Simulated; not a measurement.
**Al3NiPt2: one candidate of a structure search**

Where does this trial cell of Al3NiPt2 go when cell and atoms are let free?

Computed with an electronic-structure code (DFT PBE, scalar-relativistic, plane waves, PAW, unless a step's input says otherwise).

2 further runs of the same task are left out: 1 that didn't finish, 1 set aside as unsound or not needed.

### Step 1. Starting point

It takes space group Cmmm (No. 65, orthorhombic). Conventional cell: a = 4.194 Å, b = 4.225 Å, c = 10.057 Å, α = 90.00°, β = 90.00°, γ = 90.00°. Al (site symmetry mmm) has 8 Pt at 2.68 to 2.70 Å and 4 Al at 2.98 Å as nearest neighbours. Around Al (site symmetry mm2) lie 4 Pt at 2.68 to 2.70 Å and 4 Ni at 2.68 to 2.70 Å and 4 Al at 2.98 Å. Around Ni (site symmetry mmm) lie 8 Al at 2.68 to 2.70 Å and 4 Ni at 2.98 Å. Pt (site symmetry mm2) is surrounded by 8 Al at 2.68 to 2.70 Å and 4 Pt at 2.98 Å.

As a file:

```
CELL_PARAMETERS angstrom
2.09697 -2.11265 0.00000
2.09697 2.11265 0.00000
0.00000 0.00000 10.05740
ATOMIC_POSITIONS crystal
Al 0.00000 0.00000 0.00000
Al 0.00000 0.00000 0.33333
Al 0.00000 0.00000 0.66667
Ni 0.50000 0.50000 0.50000
Pt 0.50000 0.50000 0.16667
Pt 0.50000 0.50000 0.83333
```

The start is an ordering of an alloy on its end members' structure types: elements ordered on the sites of the AlNi type, Ni/Pt on Ni (Cmmm, No. 65).

### Step 2. Probe: one point on a coarse mesh

File input.yaml:

```yaml
crystal:
  lattice:
    - [2.09696829, -2.11264796, 0.0]
    - [2.09696829, 2.11264796, 0.0]
    - [0.0, 0.0, 10.05739936]
  atoms:
    - { symbol: Al, position: [0.0, 0.0, 0.0] }
    - { symbol: Al, position: [0.0, 0.0, 0.33333333] }
    - { symbol: Al, position: [0.0, 0.0, 0.66666667] }
    - { symbol: Ni, position: [0.5, 0.5, 0.5], spin: 2.0 }
    - { symbol: Pt, position: [0.5, 0.5, 0.16666667] }
    - { symbol: Pt, position: [0.5, 0.5, 0.83333333] }
basis:
  ecutwfc: 420
kpoints:
  mp_grid: { grid: [6, 6, 2] }
hamiltonian:
  xc: pbe
scf:
  occupations: { method: gaussian, width: 0.1 }
  lower_state_search: "off"
output:
  forces: true
  stress: true
  eigenvalues: true
  populations: true
magnetization:
  spin_polarized: true
```

Command:

```sh
$ dft run input.yaml --threads 1 --pin off --max-ram 2560MiB --backend cpu --events-out ev --progress --plain --runs-dir out
```

The log of the run, shortened:

```text
[...]
SCF converged after 21 iterations
Magnetization: -0.0000 μB (31.5000 up, 31.5000 down)
Absolute magnetization: 0.0000 μB (∫|ρ↑−ρ↓|, with the PAW one-centre terms)
Spin contamination: 0.0000 ħ² per cell (⟨S²⟩ above its minimum at these occupations)
Per-site moments (μB) at R_I (Å): [(-8.455400878370177e-8, 1.1073941804377048), (-3.353141771728735e-8, 1.1073941545337656), (-3.353141773393957e-8, 1.1073941545337656), (-1.3998115785627494e-6, 1.107394180437705), (-7.002835620713815e-8, 1.1073941545337656), (-7.002835616341812e-8, [...]
Free energy (F): -32502.786152 eV
[...]
E sigma→0 (E₀):  -32502.780232 eV
Entropy (-TS):   -0.011841 eV (-1.973 meV/atom)
Fermi energy:    14.853306 eV
[...]
--- Forces (eV/Å), atoms counted from 1 ---
  atom   1  Al    -0.00000000     0.00000000     0.00000000
  atom   2  Al     0.00000000     0.00000000     0.85543949
  atom   3  Al     0.00000000     0.00000000    -0.85543949
  atom   4  Ni     0.00000000     0.00000000     0.00000000
  atom   5  Pt     0.00000000     0.00000000     0.11954824
  atom   6  Pt     0.00000000     0.00000000    -0.11954824
[...]
--- Stress (GPa, compression-positive) ---
       -5.839617       0.000000       0.000000
        0.000000      -6.899666       0.000000
        0.000000       0.000000     -10.337231
  P = ⅓ Tr σ = -7.6922 GPa (-76.922 kbar)
--- Band table (eV; the first three rows and the last of 52) ---
[...]
--- Löwdin populations: 6 sites ---
  site symbol       q [e]    m [muB]
     0     Al      3.1233    -0.0000
     1     Al      3.2264    -0.0000
     2     Al      3.2264    -0.0000
     3     Ni     17.5075    -0.0000
     4     Pt     17.7297    -0.0000
     5     Pt     17.7297    -0.0000
  spilling = 0.007253 (of n_electrons = 63.000000)
```

Wall time 41 s (1 thread of Intel Xeon at 2.50GHz (Skylake/Cascade Lake), shared host); peak memory 0.46 GiB.

By site:

```
atom  Löwdin electrons
 Al1              3.12
 Al2              3.23
 Al3              3.23
 Ni4             17.51
 Pt5             17.73
 Pt6             17.73
```

The Löwdin counts miss 0.46 of the 63 electrons, which the atomic orbitals do not span, so they are no charges.

The probe gives pressure -7.7 GPa, largest force 0.86 eV/Å, gap on this mesh none (metal). A cheap, loose relaxation comes first.

### Step 3. Coarse relaxation

Changes to input.yaml since step 2:

```diff
@@ -28 +28,6 @@
   spin_polarized: true
+relax:
+  adjacent_minimum: "off"
+  f_tol: 0.04
+  max_steps: 70
+  cell: { stress_tol: 0.4 }
```

Command:

```sh
$ dft run input.yaml --threads 1 --pin off --max-ram 2560MiB --backend cpu --events-out ev --progress --plain --runs-dir out
```

The log of the run:

```text
Warning: RAYON_NUM_THREADS=1 ignored (pool sized by the plan → 1); use --threads N
Engine: dft, x86_64-unknown-linux-gnu
Pseudopotentials: kind: paw
Pseudopotential: Al, paw, valence charge 3, recommended cutoff 420 eV (normal), Al.paw
Pseudopotential: Ni, paw, valence charge 18, recommended cutoff 420 eV (normal), Ni.paw
Pseudopotential: Pt, paw, valence charge 18, recommended cutoff 420 eV (normal), Pt.paw
Functional definition: PBE
  parameter kappa = 0.804
  parameter beta = 0.06672455060314922
  exchange = pbe_x(kappa = kappa, mu = beta*pi^2/3)
  correlation = pbe_c(beta = beta)
Crystal: 6 atoms, lattice volume = 89.112 Å³
Basis set: ecut = 420 eV, 1685 PW (Γ), exchange–correlation on 40×40×144 points (8 copies of the dense FFT grid, shifted against one another)
Bands: 39, of which v1, the nominal top of the filled ones, is band 32 counted from 1 (31 counted from 0)
Symmetry: 8 space group operations
Space group: Cmmm (ITA 65), of the structure as read, at distance tolerance 4.5e-5 Å
Magnetic group: BNS 65.481 (UNI 579), of the structure as read, at distance tolerance 4.5e-5 Å
k-points: 26 of 72
Non-local potential: Al, projectors of the file, l = 0: 2, l = 1: 2, l = 2: 1
Non-local potential: Ni, projectors of the file, l = 0: 3, l = 1: 2, l = 2: 3, l = 3: 1
Non-local potential: Pt, projectors of the file, l = 0: 3, l = 1: 2, l = 2: 2, l = 3: 1
PAW form: soft (Blöchl's): semilocal exchange-correlation on the pseudo side does not see the compensation charge
PAW one-centre angular grid: Al, 110 points (default); XC on 64 Gauss nodes
PAW one-centre angular grid: Ni, 590 points (default); XC on 64 Gauss nodes
PAW one-centre angular grid: Pt, 590 points (default); XC on 64 Gauss nodes
Initial density: superposition of atomic densities (chi_scale 0.1, normalization cell, long waves 49 % of neutral atoms (reshape's long-wave potential 1.49 eV rms, cloud 2.57 Å wide))
Starting moments: Σ|m| = 2 μB on 1 of 6 sites
Initial wavefunctions: pseudopotential atomic-orbital guess
Functional: x = pbe(κ = 0.804, μ = 0.2195149727645171), c = pbe(β = 0.06672455060314922)
SCF iter   1: F=—  HF=-32520.683896 eV  |F-HF|=—  |Δ(HF+E_count)|=         —  Δρ=2.27e-1 (↑8.11e-2 ↓2.27e-1)  dr2=1.92e2  dr2_m=7.20e0  M=0.125 μB ∫|m|=0.155 μB  β_m=0.30  ethr=3.10e-3  ⟨swp⟩=7.9  Hψ=8729  notcnv=0
preconditioner: auto → Kerker (q_TF=auto, 2.575 Å⁻¹)  [metal: Δε(μ)=0.019 eV  Ē_g=8.265 eV  σ=0.100 eV  W_gap=0.11  n_scr=28 (ndim 8)  ℏωp=24.6 eV  f_vac=0.000  D(μ)=4.13/eV (n_scr^D=36)]
spin=Collinear: Kerker preconditioning applied to the charge; magnetization (m = ρ↑ − ρ↓) channel mixes plain (no charge-response kernel on spin).
SCF iter   2: F=—  HF=-32506.788619 eV  |F-HF|=—  |Δ(HF+E_count)|=    1.39e1  Δρ=9.98e-2 (↑7.93e-2 ↓9.98e-2)  dr2=4.85e1  dr2_m=5.46e0  M=0.219 μB ∫|m|=0.422 μB  β_m=0.30  ethr=3.10e-3  ⟨swp⟩=3.9  Hψ=5524  notcnv=0  defer=102
SCF iter   3: F=—  HF=-32503.670722 eV  |F-HF|=—  |Δ(HF+E_count)|=    3.12e0  Δρ=8.11e-2 (↑8.11e-2 ↓6.96e-2)  dr2=1.48e1  dr2_m=4.32e0  M=0.424 μB ∫|m|=0.603 μB  β_m=0.30  ethr=3.10e-3  ⟨swp⟩=2.8  Hψ=3588  notcnv=0  defer=111
SCF iter   4: F=—  HF=-32502.562954 eV  |F-HF|=—  |Δ(HF+E_count)|=    1.11e0  Δρ=6.75e-2 (↑6.63e-2 ↓6.75e-2)  dr2=2.09e0  dr2_m=3.51e0  M=0.443 μB ∫|m|=0.789 μB  β_m=0.30  ethr=3.10e-3  ⟨swp⟩=3.0  Hψ=4611  notcnv=0  defer=110
SCF iter   5: F=—  HF=-32502.563664 eV  |F-HF|=—  |Δ(HF+E_count)|=   7.10e-4  Δρ=8.11e-2 (↑8.11e-2 ↓1.38e-2)  dr2=5.23e0  dr2_m=1.49e0  M=0.839 μB ∫|m|=1.268 μB  β_m=0.30  ethr=3.10e-3  ⟨swp⟩=2.8  Hψ=3365  notcnv=0  defer=110
SCF iter   6: F=—  HF=-32502.344074 eV  |F-HF|=—  |Δ(HF+E_count)|=   2.20e-1  Δρ=7.72e-2 (↑5.54e-2 ↓7.72e-2)  dr2=7.90e-1  dr2_m=3.57e0  M=0.409 μB ∫|m|=0.841 μB  β_m=0.30  ethr=3.10e-3  ⟨swp⟩=2.2  Hψ=3104  notcnv=0  defer=102
SCF iter   7: F=—  HF=-32502.591268 eV  |F-HF|=—  |Δ(HF+E_count)|=   2.47e-1  Δρ=6.05e-2 (↑6.05e-2 ↓9.35e-3)  dr2=3.28e0  dr2_m=8.70e-1  M=0.729 μB ∫|m|=1.092 μB  β_m=0.30  ethr=1.25e-3  ⟨swp⟩=2.5  Hψ=3375  notcnv=0  defer=99
SCF iter   8: F=—  HF=-32502.441953 eV  |F-HF|=—  |Δ(HF+E_count)|=   1.49e-1  Δρ=5.89e-2 (↑4.28e-2 ↓5.89e-2)  dr2=2.20e-1  dr2_m=2.11e0  M=0.352 μB ∫|m|=0.764 μB  β_m=0.30  ethr=1.25e-3  ⟨swp⟩=2.1  Hψ=2819  notcnv=0  defer=96
SCF iter   9: F=—  HF=-32502.581127 eV  |F-HF|=—  |Δ(HF+E_count)|=   1.39e-1  Δρ=5.33e-2 (↑3.12e-2 ↓5.33e-2)  dr2=4.89e-1  dr2_m=1.46e0  M=0.287 μB ∫|m|=0.619 μB  β_m=0.30  ethr=3.50e-4  ⟨swp⟩=1.5  Hψ=2327  notcnv=0  defer=96
Mixer restart at iter 9: flushing history
spin-set hold released at iteration 9 (the charge has settled, or the pull on large starting moments outlasts its swing): the magnetisation degrees of freedom join the quasi-Newton model from the next iteration; the mixer history was flushed
SCF iter  10: F=—  HF=-32502.656212 eV  |F-HF|=—  |Δ(HF+E_count)|=   7.51e-2  Δρ=3.47e-2 (↑3.47e-2 ↓2.15e-2)  dr2=1.09e-1  dr2_m=6.41e-1  M=0.335 μB ∫|m|=0.637 μB  β_m=0.48  ethr=3.50e-4  ⟨swp⟩=2.1  Hψ=2966  notcnv=0  defer=96
SCF iter  11: F=—  HF=-32502.850935 eV  |F-HF|=—  |Δ(HF+E_count)|=   1.95e-1  Δρ=5.19e-2 (↑3.91e-3 ↓5.19e-2)  dr2=2.15e0  dr2_m=5.95e-1  M=0.169 μB ∫|m|=0.359 μB  β_m=0.30  ethr=1.73e-4  ⟨swp⟩=2.2  Hψ=4348  notcnv=0  defer=97  recentre
SCF iter  12: F=—  HF=-32502.725232 eV  |F-HF|=—  |Δ(HF+E_count)|=   1.26e-1  Δρ=2.02e-2 (↑2.02e-2 ↓1.80e-2)  dr2=6.73e-3  dr2_m=2.97e-1  M=0.232 μB ∫|m|=0.425 μB  β_m=0.65  ethr=1.73e-4  ⟨swp⟩=2.3  Hψ=4084  notcnv=0  defer=98
SCF iter  13: F=—  HF=-32502.782602 eV  |F-HF|=—  |Δ(HF+E_count)|=   5.74e-2  Δρ=5.21e-3 (↑5.21e-3 ↓1.54e-3)  dr2=1.20e-2  dr2_m=8.68e-3  M=0.075 μB ∫|m|=0.124 μB  β_m=0.82  ethr=1.07e-5  ⟨swp⟩=2.3  Hψ=3964  notcnv=0  defer=98
SCF iter  14: F=—  HF=-32502.788917 eV  |F-HF|=—  |Δ(HF+E_count)|=   6.31e-3  Δρ=4.10e-3 (↑4.10e-3 ↓3.64e-3)  dr2=4.84e-2  dr2_m=1.27e-4  M=0.017 μB ∫|m|=0.027 μB  β_m=0.84  ethr=1.07e-5  ⟨swp⟩=2.1  Hψ=2944  notcnv=0  defer=98
SCF iter  15: F=—  HF=-32502.785971 eV  |F-HF|=—  |Δ(HF+E_count)|=   2.95e-3  Δρ=1.34e-3 (↑1.34e-3 ↓4.64e-4)  dr2=6.64e-4  dr2_m=5.97e-4  M=-0.014 μB ∫|m|=0.022 μB  β_m=0.76  ethr=1.07e-5  ⟨swp⟩=2.0  Hψ=3041  notcnv=0  defer=98
SCF iter  16: F=—  HF=-32502.786124 eV  |F-HF|=—  |Δ(HF+E_count)|=   1.53e-4  Δρ=5.21e-4 (↑5.21e-4 ↓1.78e-4)  dr2=3.96e-4  dr2_m=2.79e-5  M=-0.002 μB ∫|m|=0.004 μB  β_m=0.88  ethr=1.05e-6  ⟨swp⟩=1.9  Hψ=2389  notcnv=0  defer=96
SCF iter  17: F=—  HF=-32502.786116 eV  |F-HF|=—  |Δ(HF+E_count)|=   7.78e-6  Δρ=1.91e-4 (↑3.11e-5 ↓1.91e-4)  dr2=4.21e-5  dr2_m=6.27e-6  M=0.002 μB ∫|m|=0.004 μB  β_m=0.77  ethr=6.29e-7  ⟨swp⟩=1.5  Hψ=2067  notcnv=0  defer=96
SCF iter  18: F=—  HF=-32502.786152 eV  |F-HF|=—  |Δ(HF+E_count)|=   3.57e-5  Δρ=2.21e-5 (↑2.21e-5 ↓2.16e-5)  dr2=4.62e-8  dr2_m=3.78e-7  M=0.001 μB ∫|m|=0.001 μB  β_m=0.89  ethr=6.67e-8  ⟨swp⟩=1.5  Hψ=2101  notcnv=0  defer=96
SCF iter  19: F=—  HF=-32502.786152 eV  |F-HF|=—  |Δ(HF+E_count)|=   2.13e-7  Δρ=5.42e-6 (↑5.42e-6 ↓5.38e-6)  dr2=1.09e-7  dr2_m=1.91e-9  M=0.000 μB ∫|m|=0.000 μB  β_m=0.94  ethr=7.33e-11  ⟨swp⟩=10.9  Hψ=9832  notcnv=0
iter 20 did not close the SCF: its close was put off for a magnetic moment that had not settled (scf_convergence_deferred on its scf_iter line)
SCF iter  20: F=-32502.786152 eV  HF=-32502.786152 eV  |F-HF|=1.69e-8  |Δ(HF+E_count)|=   2.03e-9  Δρ=2.53e-6 (↑1.68e-6 ↓2.53e-6)  dr2=1.71e-8  dr2_m=1.71e-10  M=-0.000 μB ∫|m|=0.000 μB  β_m=0.84  ethr=7.33e-11  ⟨swp⟩=2.0  Hψ=5671  notcnv=0
SCF iter  21: F=-32502.786152 eV  HF=-32502.786152 eV  |F-HF|=4.73e-10  |Δ(HF+E_count)|=  8.51e-10  Δρ=3.79e-7 (↑3.14e-7 ↓3.79e-7)  dr2=5.15e-10  dr2_m=1.87e-12  M=-0.000 μB ∫|m|=0.000 μB  ethr=2.72e-11  ⟨swp⟩=1.8  Hψ=4438  notcnv=0
WARN: the starting moments were not kept: the SCF closed with an absolute magnetisation of 2.6e-6 μB, where they sum to 2 μB in size (1 site). That is at most 0.1 of that sum. Measured as dr2_m measures the in/out step, that magnetisation stands 5.9e-12 eV from none, at or under the dr2_threshold of 1.0e-7 eV: it is no larger than a step whose dr2_m would equal this threshold. The system may hold no moment; this SCF shows only that its start led to no more than that. To try another start: raise the starting moments (crystal.atoms[].spin, magnetization.per_species, magnetization.initial_magnetization, or on a non-collinear deck that types none of these the spinor_matrix: blocks that start its atoms; where the total moment is fixed, keep their sum and leave initial_magnetization as it is; typed ones take the place of any that the run laid by itself, positive ones on a crystal's lanthanoids without a Hubbard term where scf.initial_density.shell_occupations: [] is typed) or, if the notice of its spin-set hold's release reads "site moments contracting" or "site moments show no strong build", lengthen the hold (scf.mixing.spin_hold: { on: { confirm: 4 } }). Each may lead to a state that holds a moment. A second SCF, from the converged charge density, with the starting moments and any scf.initial_density.shell_occupations laid on it anew, would have followed, and was not run: the deck does not ask for one (magnetization.retry_lost_moments is false, the default). To let it run, set magnetization.retry_lost_moments: true and run the deck again, where that key's refused combinations let it; where memory then withholds it, that run's warning says so.
SCF 1 converged in 21 iterations: F = -32502.786152 eV  dr2 = 5.15e-10
relax step   1: F+E_penalty+E_count = -32502.78615223 eV  Δ(F+E_penalty+E_count) = +0.000e0 eV  max|allowed force component| = 8.554e-1 eV/Å  Δτ_max = 0.0000 Å  P = -7.692 GPa  Ω = 89.112 Å³  (21 SCF iters, dr2 threshold 1.00e-7 eV, accepted)
[... 24 lines left out ...]
relax step   2: F+E_penalty+E_count = -32503.13778339 eV  Δ(F+E_penalty+E_count) = -3.516e-1 eV  max|allowed force component| = 3.583e-1 eV/Å  Δτ_max = 0.1303 Å  P = +1.542 GPa  Ω = 82.955 Å³  energy of the carried Pulay correction = +2.579e-3 eV  (13 SCF iters, dr2 threshold 6.00e-7 eV, accepted)
[... 17 lines left out ...]
relax step   3: F+E_penalty+E_count = -32503.15867954 eV  Δ(F+E_penalty+E_count) = -2.090e-2 eV  max|allowed force component| = 1.425e-1 eV/Å  Δτ_max = 0.0611 Å  P = +0.086 GPa  Ω = 83.372 Å³  energy of the carried Pulay correction = +2.398e-3 eV  (9 SCF iters, dr2 threshold 6.00e-7 eV, accepted)
[... 14 lines left out ...]
relax step   4: F+E_penalty+E_count = -32503.16061516 eV  Δ(F+E_penalty+E_count) = -1.936e-3 eV  max|allowed force component| = 1.385e-2 eV/Å  Δτ_max = 0.0130 Å  P = +0.029 GPa  Ω = 83.438 Å³  energy of the carried Pulay correction = +2.370e-3 eV  (8 SCF iters, dr2 threshold 6.00e-7 eV, accepted)
[... 13 lines left out ...]
relax step   5: F+E_penalty+E_count = -32503.15863177 eV  Δ(F+E_penalty+E_count) = +1.983e-3 eV  max|allowed force component| = 1.409e-2 eV/Å  Δτ_max = 0.0000 Å  P = +0.017 GPa  Ω = 83.438 Å³  stress off target by 8.14e-2 GPa  SCF on the basis re-selected at this cell (its energy is not comparable with the rows above)  (6 SCF iters)
basis re-selected at this cell: Δ(F+E_penalty+E_count) = +1.983e-3 eV, ΔP = -0.012 GPa vs the last step (what re-selecting the basis moved, of the pressure what is left beyond the Pulay correction that the steps carried, after the strain that the cell walked since its last selection, with what the two solves' SCF thresholds leave and, on support functions, any second-order correction that the steps lacked; it is no measure of the basis error at this ecutwfc). The dense FFT grid was sized anew with the basis: this SCF ran on 20×20×64 points, the steps before it on 20×20×72, so part of this shift can come from that change (see relax.cell in the input reference). This SCF's stress stands 8.14e-2 GPa from its target on what of the cell is left free (relax.cell.stress_tol is 4.00e-1 GPa) and its largest allowed force component is 1.41e-2 eV/Å (relax.f_tol is 4.00e-2 eV/Å): within both
SCF converged after 6 iterations
Magnetization: -0.0000 μB (31.5000 up, 31.5000 down)
Absolute magnetization: 0.0000 μB (∫|ρ↑−ρ↓|, with the PAW one-centre terms)
Spin contamination: 0.0000 ħ² per cell (⟨S²⟩ above its minimum at these occupations)
Per-site moments (μB) at R_I (Å): [(-6.55761708985574e-8, 1.1108704388923116), (-9.471846407602011e-8, 1.0429293534765955), (-9.471846407071103e-8, 1.0429293534765958), (-2.521758425066704e-6, 1.0429293534765955), (-1.9110674667260477e-7, 1.098972961543486), (-1.911067467214906e-7, 1.098972961543486)]
Free energy (F): -32503.158632 eV
Harris-Foulkes:  -32503.158632 eV  (|F-HF|=1.77e-9)
Internal energy: -32503.144489 eV  (E = F + TS)
E sigma→0 (E₀):  -32503.151561 eV
Entropy (-TS):   -0.014143 eV (-2.357 meV/atom)
Fermi energy:    15.979676 eV
--- Per-component energies (eV) ---
  E_band       = -772.337708
  E_kinetic    = 1639.246166
  E_local      = -8898.028995  (includes V_loc(G=0)·N_el)
  E_nonlocal   = 1065.524777
  E_hartree    = 3675.673306
  E_xc         = -732.757426
  E_vxc        = -808.901412  (∫ρ·V_xc dr)
  E_paw        = -21943.894624  (= ΣΔE_a)
  E_vpaw       = -1121.522763  (= ΣTr[D̂ρ^β])
  E_aug_tail   = 0.000924  (compensation charges beyond the density's cutoff)
  E_ewald      = -7308.908616
  E_smearing   = -0.014143  (= −TS)
  E_closure    = 0.000000  (closes the sum)
  Σ components = -32503.158632   (vs F -32503.158632, Δ=0.00e0)
--- Forces (eV/Å), atoms counted from 1 ---
  atom   1  Al    -0.00000000     0.00000000     0.00000000
  atom   2  Al     0.00000000     0.00000000    -0.01409235
  atom   3  Al     0.00000000     0.00000000     0.01409235
  atom   4  Ni    -0.00000000     0.00000000     0.00000000
  atom   5  Pt     0.00000000     0.00000000     0.00961122
  atom   6  Pt     0.00000000     0.00000000    -0.00961122
  max |Σ_I F_I| component: 2.54e-29 eV/Å
--- Stress (GPa, compression-positive) ---
        0.064916       0.000000       0.000000
        0.000000       0.068011       0.000000
        0.000000       0.000000      -0.081414
  P = ⅓ Tr σ = 0.0172 GPa (0.172 kbar)
--- Band table (eV; the first three rows and the last of 52) ---
  k-point 0 ↑: bands = ["-87.2959", "-82.8995", "-82.8993", "-47.7357", "-47.7357", "-47.6428", "-37.1549", "-37.1422", "-37.1009", "-37.1009", "-37.1001", "-37.1000", "4.5656", "6.1830", "6.5587", "9.9608", "9.9825", "10.3437", "10.5127", "11.8256", "12.5854", "12.5855", "12.9157", "12.9158", "13.0629", "13.8245", "13.8680", "14.1837", "14.1838", "14.4127", "14.5919", "15.3382", "19.1650", "20.9845", "20.9846", "22.6903", "23.3941", "23.3942", "23.5677"]
[... 3 lines left out ...]
--- Relaxed structure (4 steps of the walk, 4 accepted, 1 SCFs on fresh bases) ---
  F+E_penalty+E_count = -32503.15863177 eV   max|allowed force component| = 1.409e-2 eV/Å   (the final SCF, on the basis selected at the relaxed cell)
  cell:  # Å, volume = 83.4377 Å³
    - [2.0935294785041267, -2.09348949079981, 0.0]
    - [2.0935294785041267, 2.09348949079981, 0.0]
    - [0.0, 0.0, 9.518804894525903]
  atoms:
    - { symbol: Al, position: [0.0, 0.0, -6.8992924070455e-19] }
    - { symbol: Al, position: [0.0, 0.0, 0.35107071879931695] }
    - { symbol: Al, position: [0.0, 0.0, 0.6489292812006829] }
    - { symbol: Ni, position: [0.5, 0.5, 0.49999999999999994] }
    - { symbol: Pt, position: [0.5, 0.5, 0.1779640882119833] }
    - { symbol: Pt, position: [0.5, 0.5, 0.8220359117880165] }
--- Löwdin populations: 6 sites ---
  site symbol       q [e]    m [muB]
     0     Al      3.1398    -0.0000
     1     Al      3.2243    -0.0000
     2     Al      3.2243    -0.0000
     3     Ni     17.5137    -0.0000
     4     Pt     17.7161    -0.0000
     5     Pt     17.7161    -0.0000
  spilling = 0.007391 (of n_electrons = 63.000000)
```

Run time: 2.2 min. Hardware: 1 thread of Intel Xeon at 2.50GHz (Skylake/Cascade Lake), shared host; peak memory 0.49 GiB.

The steps of the relaxation:

| step | energy from step 1 (eV/cell) | largest force component (eV/Å) | pressure (GPa) | volume (Å³) |
| --- | --- | --- | --- | --- |
| 1 | 0.0000 | 0.8554 | -7.69 | 89.11 |
| 2 | -0.3516 | 0.3583 | 1.54 | 82.95 |
| 3 | -0.3725 | 0.1425 | 0.09 | 83.37 |
| 4 | -0.3745 | 0.0138 | 0.03 | 83.44 |
| 5 | -0.3725 | 0.0141 | 0.02 | 83.44 |

Step 1 is the start. Step 5 repeats the geometry before it on a plane-wave basis chosen anew for that cell, so its energy need not be comparable with the rows above.

Lengths and angles in the start's conventional setting:

|  | before | after | change |
| --- | --- | --- | --- |
| a (Å) | 4.194 | 4.187 | -0.2 % |
| b (Å) | 4.225 | 4.187 | -0.9 % |
| c (Å) | 10.057 | 9.519 | -5.4 % |
| volume (Å³/atom) | 14.85 | 13.91 | -6.4 % |
| shortest distance (Å) | 2.685 | 2.528 | -5.8 % |
| space group (0.01 Å) | Cmmm | P4/mmm | changed |

By site:

```csv
atom,Löwdin electrons
Al1,3.14
Al2,3.22
Al3,3.22
Ni4,17.51
Pt5,17.72
Pt6,17.72
```

The Löwdin counts miss 0.47 of the 63 electrons, which the atomic orbitals do not span, so they are no charges.

(Continued in part 2 of 2.)
